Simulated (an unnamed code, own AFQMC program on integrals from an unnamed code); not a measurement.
# HBrF (doublet): AFQMC on the coupled-cluster ladder at distance Br1–H2 along a hydrogen transfer = 1.421 Å, cc-pVTZ, part 2 of 2

unnamed code, Gaussian basis, and an in-house AFQMC program on its integrals; all values are calculated; cc-pVTZ, frozen cores. Earlier steps stand in the parts before.

### 7 B3LYP (unrestricted)

Input file in.yaml:

```yaml
crystal:
  periodic: [false, false, false]
  atoms:
    - {symbol: Br, position_ang: [0.000000, 0.000000, -1.344867]}
    - {symbol: H, position_ang: [0.000000, 0.000000, 0.075733]}
    - {symbol: F, position_ang: [0.000000, 0.000000, 1.269133]}
basis:
  gaussian: {orbitals: cc-pVTZ}
magnetization: {spin_polarized: true, initial_magnetization: 1}
hamiltonian: {xc: {name: B3LYP}}
```

Launch:

```bash
$ dft run in.yaml --threads 1 --pin off --events-out ev --progress --plain --max-ram 8192MiB --backend cpu
```

The log of the run:

```text
Functional definition: B3LYP
  name "B3LYP"
  cite "Stephens, Devlin, Chabalowski & Frisch, J. Phys. Chem. 98, 11623 (1994) doi:10.1021/j100096a001"
  cite "Becke, Phys. Rev. A 38, 3098 (1988) doi:10.1103/PhysRevA.38.3098"
  cite "Lee, Yang & Parr, Phys. Rev. B 37, 785 (1988) doi:10.1103/PhysRevB.37.785"
  cite "Vosko, Wilk & Nusair, Can. J. Phys. 58, 1200 (1980) doi:10.1139/p80-159"
  parameter a0 = 0.2
  parameter ax = 0.72
  parameter ac = 0.81
  exchange = (1 - a0 - ax)*slater_x + ax*b88_x + a0*exact_x
  correlation = (1 - ac)*vwn_rpa_c + ac*lyp_c
610 factors; their error is unknown
mean field evaluation 1: about -72775.6941 eV, gradient 3.3e1 eV
mean field evaluation 2: about -72744.8685 eV, gradient 9.7e1 eV
mean field evaluation 4: about -72779.1116 eV, gradient 1.1e1 eV
mean field evaluation 8: about -72779.5953 eV, gradient 9.7e-2 eV
mean field evaluation 16: about -72779.7719 eV, gradient 8.2e-5 eV
mean field evaluation 32: about -72779.8987 eV, gradient 6.7e-5 eV
mean field evaluation 64: about -72779.7705 eV, gradient 1.9e-1 eV
mean field evaluation 96: about -72779.8950 eV, gradient 3.6e-1 eV
mean field -72779.89867688 eV, -2674.6119443880 hartree, gradient 8.9e-6 eV, S^2 0.757451; 12 other end points of the search recorded, 0 dependent functions left out
reference -72779.89882827 eV, -2674.6119499515 hartree; 23, 22 occupied and 64, 65 virtual orbitals, 610 factors
Total energy: -72779.89882827 eV, -2674.6119499515 hartree
```

It took 18 s on 1 thread of AMD EPYC 7R13 (Zen 3), shared host; peak memory 0.74 GiB.

From the report: ⟨S²⟩ of the determinant 0.757 (pure doublet: 0.75).

### 8 wB97M-V (unrestricted)

Changes to in.yaml since step 7:

```diff
@@ -9,2 +9,3 @@
 magnetization: {spin_polarized: true, initial_magnetization: 1}
-hamiltonian: {xc: {name: B3LYP}}
+hamiltonian: {xc: {name: wB97M-V}}
+output: {orbitals: {seedname: orbitals}}
```

The command is unchanged.

The log of the run:

```text
Functional definition: wB97M-V
  name "wB97M-V"
  cite "Mardirossian & Head-Gordon, J. Chem. Phys. 144, 214110 (2016) doi:10.1063/1.4952647"
  cite "Becke, J. Chem. Phys. 107, 8554 (1997) doi:10.1063/1.475007"
  cite "Vydrov & Van Voorhis, J. Chem. Phys. 133, 244103 (2010) doi:10.1063/1.3521275"
  # Of w^i u^j: cxij and so on, Table III.
  parameter omega = 0.3/bohr
  parameter cx = 0.15
  parameter cx01 = 1.007
  parameter cx10 = 0.259
  parameter css00 = 0.443
  parameter css04 = -1.437
  parameter css10 = -4.535
  parameter css20 = -3.390
  parameter css43 = 4.278
  parameter cos00 = 1.000
  parameter cos10 = 1.358
  parameter cos20 = 2.924
  parameter cos21 = -8.812
  parameter cos60 = -1.390
  parameter cos61 = 9.142
  parameter b = 6.0
  parameter c = 0.01
  gx(w, u) = 1 - cx + cx01*u + cx10*w
  gss(w, u) = css00 + css04*u^4 + css10*w + css20*w^2 + css43*w^4*u^3
  gos(w, u) = cos00 + cos10*w + (cos20 + cos21*u)*w^2 + (cos60 + cos61*u)*w^6
  exchange = spin_sum(e_x_unif_sr(omega)*gx(b97_w, b97_u_x)) + cx*exact_x_sr(omega) + exact_x_lr(omega)
  correlation = spin_sum(e_c_pw_mod_same_spin*gss(b97_w, b97_u_same))
      + integral(e_c_pw_mod_opposite_spin*gos(b97_w_opposite, b97_u_opposite)) + vv10(b, c)
602 factors; their error is unknown
99 factors; integrals over basis functions are off by at most 4.5e-5 eV
mean field evaluation 1: about -72770.4935 eV, gradient 3.0e1 eV
mean field evaluation 2: about -72758.3377 eV, gradient 6.8e1 eV
mean field evaluation 4: about -72773.6923 eV, gradient 9.1e-1 eV
mean field evaluation 8: about -72773.6938 eV, gradient 5.6e-2 eV
mean field evaluation 16: about -72773.8232 eV, gradient 1.5e-3 eV
mean field evaluation 32: about -72774.1126 eV, gradient 1.0e-4 eV
mean field -72774.11257544 eV, -2674.3993090821 hartree, gradient 8.6e-6 eV, S^2 0.759896; 3 other end points of the search recorded, 0 dependent functions left out
reference -72774.11260028 eV, -2674.3993099950 hartree; 23, 22 occupied and 64, 65 virtual orbitals, 602 factors
Total energy: -72774.11260028 eV, -2674.3993099950 hartree
```

It took 30 s on 1 thread of AMD EPYC 7R13 (Zen 3), shared host; peak memory 0.93 GiB.

From the report: ⟨S²⟩ of the determinant 0.760 (pure doublet: 0.75).

### 9 B2PLYP (unrestricted)

Changes to in.yaml since step 8:

```diff
@@ -9,3 +9,3 @@
 magnetization: {spin_polarized: true, initial_magnetization: 1}
-hamiltonian: {xc: {name: wB97M-V}}
-output: {orbitals: {seedname: orbitals}}
+hamiltonian: {xc: {name: B2PLYP}}
+correlation: {electrons: outside_noble_gas}
```

Same command.

The log of the run:

```text
Functional definition: B2PLYP
  name "B2PLYP"
  cite "Grimme, J. Chem. Phys. 124, 034108 (2006) doi:10.1063/1.2148954"
  cite "Becke, Phys. Rev. A 38, 3098 (1988) doi:10.1103/PhysRevA.38.3098"
  cite "Lee, Yang & Parr, Phys. Rev. B 37, 785 (1988) doi:10.1103/PhysRevB.37.785"
  parameter a = 0.53
  parameter c = 0.27
  exchange = (1 - a)*b88_x + a*exact_x
  correlation = (1 - c)*lyp_c + c*(mp2_os + mp2_ss)
549 factors; integrals over basis functions are off by at most 1.3e-3 eV
mean field evaluation 1: about -72759.0119 eV, gradient 2.9e1 eV
mean field evaluation 2: about -72759.0223 eV, gradient 2.9e1 eV
mean field evaluation 4: about -72761.7707 eV, gradient 6.5e0 eV
mean field evaluation 8: about -72761.9735 eV, gradient 5.2e-1 eV
mean field evaluation 16: about -72761.9795 eV, gradient 1.1e-3 eV
mean field evaluation 32: about -72762.2597 eV, gradient 4.7e0 eV
mean field evaluation 64: about -72761.6085 eV, gradient 9.7e-1 eV
mean field evaluation 96: about -72762.4064 eV, gradient 2.9e-1 eV
mean field -72762.41019614 eV, -2673.9692545751 hartree, gradient 3.0e-6 eV, S^2 0.770901; 8 other end points of the search recorded, 0 dependent functions left out
15 core orbitals not correlated: weight in the atoms' cores, before any rotation towards them, 1.000 or more for the frozen orbitals, at most 0.000 for the correlated occupied ones
reference -72762.41029217 eV, -2673.9692581042 hartree; 8, 7 occupied and 64, 65 virtual orbitals, 549 factors
second order -13.46715536 eV of doubles, -0.00000000 eV of singles
Total energy: -72766.04642412 eV, -2674.1028834886 hartree
```

Run time: 16 s. Hardware: 1 thread of AMD EPYC 7R13 (Zen 3), shared host; peak memory 1.6 GiB.

From the report: ⟨S²⟩ of the determinant 0.771 (pure doublet: 0.75).

### 10 Phaseless AFQMC, CISD trial on UHF

It reads the integrals that the CCSD(T) run on this determinant wrote.

Launch:

```bash
$ afqmc ham --method phaseless --trial cisd --walkers 2500 --populations 20 --least-time 60 --time-step 0.005 --steps-per-block 50 --equilibration-blocks 28 --max-blocks 4000 --target-error 0.00023 --factor-cut 1e-05 --start spin_pure --seed 4441 --release-times 0.24,0.51,0.99,1.5 --release-step 0.03 --release-every 4 --taylor-order 6
```

The log of the run:

```text
orbitals 72  electrons 8 7  factors 488 of 549
reference energy -2672.41632870 Eh
CCSD correlation -0.43611357 Eh in 12 cycles, weight of the determinant in the CISD state 0.8606
energy of the start -2672.849454 Eh
 block  time / (1/Eh)  mean weight  energy / Eh
     1     0.250  1.0006  -2672.848392
     2     0.500  0.9995  -2672.854091
     3     0.750  0.9996  -2672.859506
     4     1.000  0.9996  -2672.863402
     5     1.250  0.9994  -2672.864199
     6     1.500  0.9996  -2672.865950
     7     1.750  1.0000  -2672.864947
     8     2.000  0.9996  -2672.864822
     9     2.250  1.0000  -2672.865420
    10     2.500  0.9996  -2672.866972
    11     2.750  1.0000  -2672.866015
    13     3.250  0.9996  -2672.866683
    15     3.750  1.0002  -2672.868065
    17     4.250  1.0000  -2672.865684
    19     4.750  1.0007  -2672.867298
    21     5.250  0.9992  -2672.866669
    23     5.750  0.9999  -2672.867903
    25     6.250  1.0003  -2672.865890
    27     6.750  1.0000  -2672.867931
    29     7.250  0.9998  -2672.866689
    31     7.750  0.9998  -2672.866667
    33     8.250  0.9992  -2672.866778
    35     8.750  0.9994  -2672.866083
    37     9.250  0.9997  -2672.866703
    39     9.750  0.9995  -2672.867763
    41    10.250  0.9995  -2672.867276
    43    10.750  1.0007  -2672.865764
    45    11.250  0.9996  -2672.867342
    47    11.750  1.0003  -2672.865218
    49    12.250  1.0004  -2672.866956
    51    12.750  0.9996  -2672.867187
    53    13.250  0.9998  -2672.866014
    55    13.750  0.9993  -2672.867122
    57    14.250  0.9997  -2672.869693
    59    14.750  1.0010  -2672.868250
    61    15.250  0.9991  -2672.865233
    63    15.750  0.9994  -2672.866965
    65    16.250  1.0008  -2672.864322
    67    16.750  0.9990  -2672.865756
    69    17.250  1.0000  -2672.864550
    71    17.750  0.9996  -2672.865010
    73    18.250  1.0001  -2672.864541
    75    18.750  0.9991  -2672.864965
    77    19.250  0.9998  -2672.866252
    79    19.750  0.9998  -2672.864895
    81    20.250  1.0005  -2672.868675
    83    20.750  1.0001  -2672.865181
    85    21.250  1.0001  -2672.866513
    87    21.750  0.9993  -2672.867402
    89    22.250  0.9996  -2672.866066
    91    22.750  1.0011  -2672.867982
    93    23.250  1.0001  -2672.865617
    95    23.750  0.9994  -2672.864564
    97    24.250  1.0002  -2672.866989
    99    24.750  1.0001  -2672.866235
   101    25.250  0.9999  -2672.867948
   103    25.750  1.0004  -2672.867655
   105    26.250  0.9993  -2672.865399
   107    26.750  0.9996  -2672.863803
error from the spread of 20 populations
released: time / (1/Eh)  energy / Eh  error  mean overlap
  0.24  -2672.866871  0.000197  0.9930
  0.51  -2672.867336  0.000201  0.9834
  0.99  -2672.867439  0.000246  0.9734
  1.50  -2672.867420  0.000393  0.9612
energy -2672.866292 +/- 0.000197 Eh
```

Energy -72732.3970 ± 0.0054 eV. Caveats: constraint bias not in the error.

### 11 AFQMC on the ladder

On the UHF determinant, counted from CCSDT(Q) (a yardstick, not exact):

| level | energy (eV) | from CCSDT(Q) (kJ/mol) | statistical error (kJ/mol) |
| --- | --- | --- | --- |
| HF | -72720.1529 | +1185.2 |  |
| MP2 | -72731.1569 | +123.4 |  |
| CCSD | -72732.0202 | +40.1 |  |
| CCSD(T) | -72732.3917 | +4.3 |  |
| CCSDT(Q) | -72732.4362 | 0.0 |  |
| Phaseless AFQMC, CISD trial, step 0.005, 2500 walkers | -72732.3970 | +3.8 | 0.5 |

The functionals' totals stand on their own zeros and serve differences with other points: PBE -72766.128 eV; r2SCAN -72777.546 eV; PBE0 -72768.270 eV; B3LYP -72779.899 eV; wB97M-V -72774.113 eV; B2PLYP -72766.046 eV.

### 12 Results

The summary covers parts 1 to 2.

| quantity | value |
| --- | --- |
| CCSD(T) on UHF from CCSDT(Q) | +4.3 kJ/mol |
| Phaseless AFQMC, CISD trial on UHF from CCSDT(Q) | +3.8 ± 0.5 kJ/mol |

What this shows: On UHF the phaseless walk with the CISD trial lies +3.8 kJ/mol from CCSDT(Q), 7 times its error bar. Error bars are statistical and leave out the constraint, the time step and what remains of the start.
